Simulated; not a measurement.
# PbSe: response to strain

Aim: deform PbSe (zz strain of -3 %) and compute stress, forces and field gradients with LAPW, PAW and all-electron datasets made for the crystal.

Program: an electronic-structure code. Level of theory: DFT PBEsol, scalar-relativistic. These are calculated values, not measurements.

### Step 1. The system as given

The structure is cubic, space group Fm-3m (No. 225). The conventional cell has a = 6.124 Å, b = 6.124 Å, c = 6.124 Å, α = 90.00°, β = 90.00°, γ = 90.00°. Pb (site symmetry m-3m) has 6 Se at 3.06 Å as nearest neighbours. Around Se (site symmetry m-3m) lie 6 Pb at 3.06 Å.

Structure file:

```xyz
2
Lattice="0.0000 3.0621 3.0622 3.0621 0.0000 3.0622 3.0621 3.0621 0.0000" Properties=species:S:1:pos:R:3 pbc="T T T"
Pb    0.0000    0.0000    0.0000
Se    3.0621    3.0621    3.0622
```

Atoms are numbered in the order of the input: Pb1, Se2.

### Step 2. The deformed structure

Space group Fm-3m before, I4/mmm after.

### Step 3. All-electron LAPW

File input.yaml:

```yaml
crystal:
  lattice:
    - [0.0, 3.06215, 2.9702855]
    - [3.06215, 0.0, 2.9702855]
    - [3.06215, 3.06215, 0.0]
  atoms:
    - { symbol: Pb, position: [0.0, 0.0, 0.0] }
    - { symbol: Se, position: [0.5, 0.5, 0.5] }
kpoints:
  mp_grid: { grid: [9, 9, 9] }
  band_path:
    path:
      - [0.0, 0.0, 0.0]
      - [0.0, 0.5, 0.5]
      - [0.25, 0.75, 0.5]
      - [0.0, 0.5, 0.0]
      - [0.0, 0.0, 0.0]
      - [0.5, 0.5, 0.0]
      - [0.3828515251, 0.6171484749, 0.0]
      - [-0.3828515251, 0.3828515251, 0.0]
      - [0.0, 0.0, 0.0]
    npoints: 5
scf:
  occupations: { method: fermi_dirac, width: 0.01 }
hamiltonian:
  xc: pbesol
  pseudopotentials: { kind: all_electron, lapw: { basis_error: 0.00025 } }
output:
  forces: true
  stress: true
  eigenvalues: true
```

On the command line:

```sh
$ dft run input.yaml --threads 1 --pin off --max-ram 3072MiB --backend cpu --events-out ev --progress --plain --runs-dir out
```

Log, cut to the lines that bear on the results:

```text
LAPW: plane waves up to 7.913 Å⁻¹, error target 2.5e-4 eV per atom; small_component_spin mean_spin; Se in spheres of 1.410 Å, 24 of its electrons in bands, Dirac shells []; Pb in spheres of 1.560 Å, 36 of its electrons in bands, Dirac shells []
[...]
Pseudopotentials: kind: all_electron
Pseudopotential: Pb, LAPW, valence charge 36, Koelling and Harmon's equation, gaussian nucleus
Pseudopotential: Se, LAPW, valence charge 24, Koelling and Harmon's equation, gaussian nucleus
Functional definition: PBEsol
[...]
Crystal: 2 atoms, lattice volume = 55.703 Å³
Basis set: ecut = 238.56257800210616 eV, 475 PW (Γ), exchange–correlation at level 2
Bands: 36, of which v1, the nominal top of the filled ones, is band 30 counted from 1 (29 counted from 0)
Symmetry: 16 space group operations
Space group: I4/mmm (ITA 139), of the structure as read, at distance tolerance 3.8e-5 Å
k-points: 75 of 729
[...]
SCF iter   1: F=—  HF=-633997.266370 eV  |F-HF|=—  |Δ(HF+E_count)|=         —  Δρ=2.34e-2  dr2=7.22e-1  ethr=1.20e-3  ⟨swp⟩=2.0  Hψ=16594  notcnv=0
[...]
SCF iter   7: F=-633997.018628 eV  HF=-633997.018628 eV  |F-HF|=1.05e-8  |Δ(HF+E_count)|=   2.05e-7  Δρ=4.57e-6  dr2=2.02e-8  ethr=3.07e-10  ⟨swp⟩=2.0  Hψ=8019  notcnv=0
[...]
NSCF: frozen V_eff on 41 k-points
SCF converged after 7 iterations
Free energy (F): -633997.018628 eV
[...]
E sigma→0 (E₀):  -633997.018628 eV
Fermi energy:    12.266307 eV
[...]
--- Forces (eV/Å), atoms counted from 1 ---
  atom   1  Pb     0.00000000    -0.00000000     0.00000000
  atom   2  Se    -0.00000000    -0.00000000    -0.00000000
[...]
--- Stress (GPa, compression-positive) ---
       -0.247590       0.000000      -0.000000
        0.000000      -0.247590      -0.000000
       -0.000000      -0.000000       4.200149
  P = ⅓ Tr σ = 1.2350 GPa (12.350 kbar)
--- Band table (eV; the first three rows and the last of 75) ---
[...]
```

Wall time 39 s (1 thread of Arm Neoverse V1, shared host); peak memory 0.49 GiB.

Result: pressure 1.23 GPa; gap 0.07 eV, direct at N.

### Step 4. Frozen-core PAW

File input.yaml:

```yaml
crystal:
  lattice:
    - [0.0, 3.06215, 2.9702855]
    - [3.06215, 0.0, 2.9702855]
    - [3.06215, 3.06215, 0.0]
  atoms:
    - { symbol: Pb, position: [0.0, 0.0, 0.0] }
    - { symbol: Se, position: [0.5, 0.5, 0.5] }
kpoints:
  mp_grid: { grid: [9, 9, 9] }
scf:
  occupations: { method: fermi_dirac, width: 0.01 }
hamiltonian:
  xc: pbesol
  pseudopotentials: { kind: paw }
output:
  forces: true
  stress: true
  eigenvalues: true
  efg: { contact_densities: true }
  write_density: true
  write_potential: true
  elf: true
  volumetric_format: npy
```

On the command line:

```sh
$ dft run input.yaml --threads 1 --pin off --max-ram 3072MiB --backend cpu --events-out ev --progress --plain --runs-dir out
```

Log, cut to the lines that bear on the results:

```text
Pb: output.efg is read without spin–orbit coupling, which moves field gradients at and beside such atoms by some per cent and up to a factor of two; PAW files take it under magnetization.noncollinear and magnetization.spin_orbit
[...]
Pseudopotentials: kind: paw
Pseudopotential: Pb, paw, valence charge 14, recommended cutoff 420 eV (normal)
Pseudopotential: Se, paw, valence charge 16, recommended cutoff 420 eV (normal)
[... 1 set-up line as earlier in the session ...]
[...]
Crystal: 2 atoms, lattice volume = 55.703 Å³
Basis set: ecut = 420 eV, 1097 PW (Γ), exchange–correlation on 60×60×60 points (8 copies of the dense FFT grid, shifted against one another)
Bands: 19, of which v1, the nominal top of the filled ones, is band 15 counted from 1 (14 counted from 0)
[... 2 set-up lines as earlier in the session ...]
k-points: 75 of 729
[...]
  atom   1  Pb     0.00000000     0.00000000     0.00000000
  atom   2  Se    -0.00000000    -0.00000000    -0.00000000
[...]
--- Stress (GPa, compression-positive) ---
       -0.252890       0.000000      -0.000000
        0.000000      -0.252890      -0.000000
       -0.000000      -0.000000       4.196417
  P = ⅓ Tr σ = 1.2302 GPa (12.302 kbar)
--- PAW observables at the nuclei: V_zz in 10²¹ V/m², potentials from the cell's mean, atoms counted from 1 ---
  atom   1  Pb V_zz =   -10.332452   η = 0.0000   by run symmetry: allowed
            electrostatic potential = -17478.836518 V   contact ρ = 16511952.024075 e/Å³
  atom   2  Se V_zz =    -0.834413   η = 0.0000   by run symmetry: allowed
            electrostatic potential = -4713.059083 V   contact ρ = 262402.473188 e/Å³
--- Band table (eV; the first three rows and the last of 75) ---
  k-point 0: bands = ["-38.0555", "-38.0539", "-38.0523", "-38.0523", "-38.0516", "-7.4716", "-7.4673", "-7.4630", "-7.4630", "-7.4616", "-4.5176", "3.0763", "7.1466", "7.4327", "7.4327", "13.8525", "13.8525", "14.5939", "15.6836"]
[...]
```

Wall time 8.5 s (1 thread of Arm Neoverse V1, shared host); peak memory 0.44 GiB.

Result: pressure 1.23 GPa; gap on the k mesh 0.61 eV (an odd mesh misses the zone boundary); Vzz Pb1 -10.33 (η = 0.00), Se2 -0.83 (η = 0.00) (10²¹ V/m²).

The fields are shown in the conventional cell of this run's space group, carried over from its grid by interpolation.

Density in a lattice plane of the grid's cell (edges 4.33 and 5.94 Å, at 0.000 of the third edge), which holds Pb and Se.

Ten even steps from '0' (0.02 e/Å³) to '9' (45.31 e/Å³):
```
110000000000000001
000000000000000000
000000000000000000
000000000000000000
000000000000000000
000000000000000000
000000000000000000
000000000000000000
420000000000000002
961000000000000016
420000000000000002
000000000000000000
000000000000000000
000000000000000000
000000000000000000
000000000000000000
000000000000000000
000000000000000000
110000000000000001
211000000000000011
```
Columns run along the first of these edges and rows up along the second, over one cell in 18 and 20 even steps from the bottom left corner. Atoms in the plane (fractional): Pb at (0.00, 0.00), Se at (0.00, 0.50).

ELF in the same plane.

Values, 12 rows by 8 columns:
```
0.13 0.36 0.34 0.10 0.05 0.10 0.34 0.36
0.40 0.35 0.21 0.05 0.03 0.05 0.21 0.35
0.33 0.28 0.14 0.04 0.02 0.04 0.14 0.28
0.77 0.73 0.51 0.12 0.03 0.12 0.51 0.73
0.57 0.76 0.71 0.25 0.05 0.25 0.71 0.76
0.10 0.62 0.75 0.31 0.06 0.31 0.75 0.62
0.57 0.76 0.71 0.25 0.05 0.25 0.71 0.76
0.77 0.73 0.51 0.12 0.03 0.12 0.51 0.73
0.33 0.28 0.14 0.04 0.02 0.04 0.14 0.28
0.40 0.35 0.21 0.05 0.03 0.05 0.21 0.35
0.13 0.36 0.34 0.10 0.05 0.10 0.34 0.36
0.00 0.18 0.38 0.13 0.06 0.13 0.38 0.18
```
Columns run along the first of these edges and rows up along the second, over one cell in 8 and 12 even steps from the bottom left corner. Atoms in the plane (fractional): Pb at (0.00, 0.00), Se at (0.00, 0.50).

Both are smooth fields of the valence electrons: close to the nuclei they are not physical.

Maxima of ELF outside the ion cores: 0.80 in the shell around Se, 0.8 Å from Se.

### Step 5. Datasets made for this crystal

Edit input.yaml of step 4 so:

```diff
@@ -14,3 +14,3 @@
   xc: pbesol
-  pseudopotentials: { kind: paw }
+  pseudopotentials: { kind: all_electron, datasets: crystal }
 output:
@@ -20,5 +20 @@
   efg: { contact_densities: true }
-  write_density: true
-  write_potential: true
-  elf: true
-  volumetric_format: npy
```

On the command line:

```sh
$ dft run input.yaml --threads 1 --pin off --max-ram 3072MiB --backend cpu --events-out ev --progress --plain --runs-dir out
```

Log, cut to the lines that bear on the results:

```text
[...]
Pb: output.efg is read without spin–orbit coupling, which moves field gradients at and beside such atoms by some per cent and up to a factor of two; PAW files take it under magnetization.noncollinear and magnetization.spin_orbit
[...]
[... 1 set-up line as earlier in the session ...]
Pseudopotential: Pb, paw, valence charge 14, recommended cutoff 260 eV (normal), Koelling and Harmon's equation, gaussian nucleus
Pseudopotential: Se, paw, valence charge 6, recommended cutoff 260 eV (normal), Koelling and Harmon's equation, gaussian nucleus
[... 1 set-up line as earlier in the session ...]
[...]
Crystal: 2 atoms, lattice volume = 55.703 Å³
Basis set: ecut = 260 eV, 535 PW (Γ), exchange–correlation on 48×48×48 points (8 copies of the dense FFT grid, shifted against one another)
Bands: 14, of which v1, the nominal top of the filled ones, is band 10 counted from 1 (9 counted from 0)
[... 1 set-up line as earlier in the session ...]
[...]
--- Forces (eV/Å), atoms counted from 1 ---
  atom   1  Pb     0.00000000     0.00000000     0.00000000
  atom   2  Se    -0.00000000    -0.00000000    -0.00000000
[...]
--- Stress (GPa, compression-positive) ---
       -0.248184       0.000000      -0.000000
        0.000000      -0.248184      -0.000000
       -0.000000      -0.000000       4.200044
  P = ⅓ Tr σ = 1.2346 GPa (12.346 kbar)
--- PAW observables at the nuclei: V_zz in 10²¹ V/m², potentials from the cell's mean, atoms counted from 1 ---
  atom   1  Pb V_zz =   -10.539152   η = 0.0000   by run symmetry: allowed
            electrostatic potential = -17475.665209 V   contact ρ = 16500476.755640 e/Å³
  atom   2  Se V_zz =    -0.842593   η = 0.0000   by run symmetry: allowed
            electrostatic potential = -4711.414925 V   contact ρ = 262470.459836 e/Å³
--- Band table (eV; the first three rows and the last of 75) ---
  k-point 0: bands = ["-4.6650", "-4.6603", "-4.6576", "-4.6576", "-4.6573", "-1.7059", "5.8896", "9.9580", "10.2443", "10.2443", "16.6643", "16.6643"]
[...]
```

Run time: 8.7 s. Hardware: 1 thread of Arm Neoverse V1, shared host; peak memory 0.45 GiB.

This run gives: pressure 1.23 GPa; gap on the k mesh 0.61 eV (an odd mesh misses the zone boundary); Vzz Pb1 -10.54 (η = 0.00), Se2 -0.84 (η = 0.00) (10²¹ V/m²).

### Step 6. Stress and forces compared

Stress (GPa, compression positive):

| method | xx | yy | zz | yz | xz | xy |
| --- | --- | --- | --- | --- | --- | --- |
| LAPW | -0.25 | -0.25 | 4.20 | 0.00 | 0.00 | 0.00 |
| PAW | -0.25 | -0.25 | 4.20 | 0.00 | 0.00 | 0.00 |
| crystal datasets | -0.25 | -0.25 | 4.20 | 0.00 | 0.00 | 0.00 |

| method | pressure (GPa) | gap on the k mesh (eV) | Vzz Pb1 (10²¹ V/m²) | Vzz Se2 (10²¹ V/m²) | SCF cycles, all passes |
| --- | --- | --- | --- | --- | --- |
| LAPW | 1.23 | 0.61 | – | – | 7 |
| PAW | 1.23 | 0.61 | -10.33 | -0.83 | 6 |
| crystal datasets | 1.23 | 0.61 | -10.54 | -0.84 | 8 |

### Step 7. Summary of results

| quantity | value |
| --- | --- |
| pressure | LAPW 1.23, PAW 1.23, crystal datasets 1.23 GPa |
| largest shear or deviatoric stress (LAPW) | 2.97 GPa |

What this shows: The largest part of the stress beyond the pressure is 2.97 GPa in size, in the zz component; the atoms are carried along and not relaxed. No run of the undeformed cell stands beside it, so the pressure holds what the given cell had before the change. PAW: stress within 0.01 GPa of LAPW. Crystal datasets: stress within 0.01 GPa of LAPW. Spin-orbit coupling is left out, though the cell holds Pb; in elements this heavy it can shift bands and gaps by tenths of an eV.

These are semilocal Kohn-Sham gaps, which aren't the measured quantity. Such gaps usually fall short of the measured ones; spin-orbit coupling, left out here, narrows gaps with Pb, so the two errors partly cancel.
